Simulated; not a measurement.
# SiNi: a trial structure relaxed, part 3 of 3

Aim: relax SiNi from this start, structure reported for this formula (Pnma, No. 62), and see where it ends.

DFT r2SCAN, scalar-relativistic, plane waves, PAW. The steps go on from the part before.

### Step 4. Changed: preconditioner none

input.yaml reads:

```yaml
crystal:
  lattice:
    - [5.0951574399, 0.0, 0.0]
    - [0.0, 3.3548870807, 0.0]
    - [0.0, 0.0, 5.5687061802]
  atoms:
    - { symbol: Si, position: [0.3212467171, 0.75, 0.0839724209] }
    - { symbol: Si, position: [0.1787532829, 0.25, 0.5839724209] }
    - { symbol: Si, position: [0.8212467171, 0.75, 0.4160275791] }
    - { symbol: Si, position: [0.6787532829, 0.25, 0.9160275791] }
    - { symbol: Ni, position: [0.0077394436, 0.25, 0.189170158] }
    - { symbol: Ni, position: [0.4922605564, 0.75, 0.689170158] }
    - { symbol: Ni, position: [0.5077394436, 0.25, 0.310829842] }
    - { symbol: Ni, position: [0.9922605564, 0.75, 0.810829842] }
basis:
  ecutwfc: 500
kpoints:
  mp_grid: { grid: [8, 12, 8] }
hamiltonian:
  xc: r2scan
scf:
  occupations: { method: gaussian, width: 0.1 }
  mixing: { preconditioner: none }
output:
  forces: true
  eigenvalues: true
  stress: true
```

Launch:

```sh
> dft run input.yaml --threads 1 --pin off --max-ram 3072MiB --backend cpu --events-out ev --progress --plain --runs-dir out
```

What it wrote, cut to the lines that bear on the results:

```text
Warning: RAYON_NUM_THREADS=1 ignored (pool sized by the plan → 1); use --threads N
[...]
Pseudopotentials: kind: paw
Pseudopotential: Si, paw, valence charge 4, recommended cutoff 500 eV (meta_gga), Si.paw
Pseudopotential: Ni, paw, valence charge 18, recommended cutoff 500 eV (meta_gga), Ni.paw
Functional definition: r2SCAN
[...]
Crystal: 8 atoms, lattice volume = 95.190 Å³
[...]
  atom   5  Ni     0.00080705     0.00000000     0.00035170
  atom   6  Ni    -0.00080705     0.00000000     0.00035170
  atom   7  Ni     0.00080705     0.00000000    -0.00035170
  atom   8  Ni    -0.00080705     0.00000000    -0.00035170
[...]
--- Stress (GPa, compression-positive) ---
       -0.032073      -0.000000      -0.000000
       -0.000000       0.021318      -0.000000
       -0.000000      -0.000000       0.005331
  P = ⅓ Tr σ = -0.0018 GPa (-0.018 kbar)
--- Band table (eV; the first three rows and the last of 175) ---
[...]
```

Run time: 100 s. Hardware: 1 thread of Intel Xeon Platinum 8259CL at 2.50GHz (Skylake/Cascade Lake), shared host; peak memory 1.1 GiB.

| run | ending | energy change | pressure (GPa) | gap (eV) | force (eV/Å) | cycles | time |
| --- | --- | --- | --- | --- | --- | --- | --- |
| step 3 | converged | 0 | 0.0 | 0.00 | 0.00 | - | 13 min |
| variant | converged | 0.0 meV/atom | 0.0 | 0.00 | 0.00 | 8 | 100 s |

Same state: the changed mixing leaves the energy within 0.5 meV/atom.

### Step 5. Results

What follows sums up all 3 parts. Changes of volume or cell count from the first structure of part 1.

Formation energies count from the elements, computed with the same settings in runs not shown here.

| quantity | value |
| --- | --- |
| cell | a = 5.095 Å, b = 3.355 Å, c = 5.569 Å, α = 90.00°, β = 90.00°, γ = 90.00° |
| space group | Pnma (No. 62) |
| volume | 11.90 Å³/atom |
| gap on the mesh | none (metal) |
| formation energy from the elements | -0.477 eV/atom |

What this shows: The space group stayed Pnma, and from the first guess the volume went from 12.10 to 11.90 Å³/atom. With -0.48 eV/atom it lies under the elements, which doesn't yet make it stable against other compounds of them. A spin-polarised run here lost its starting moments, which speaks against magnetism, though one start doesn't rule it out.
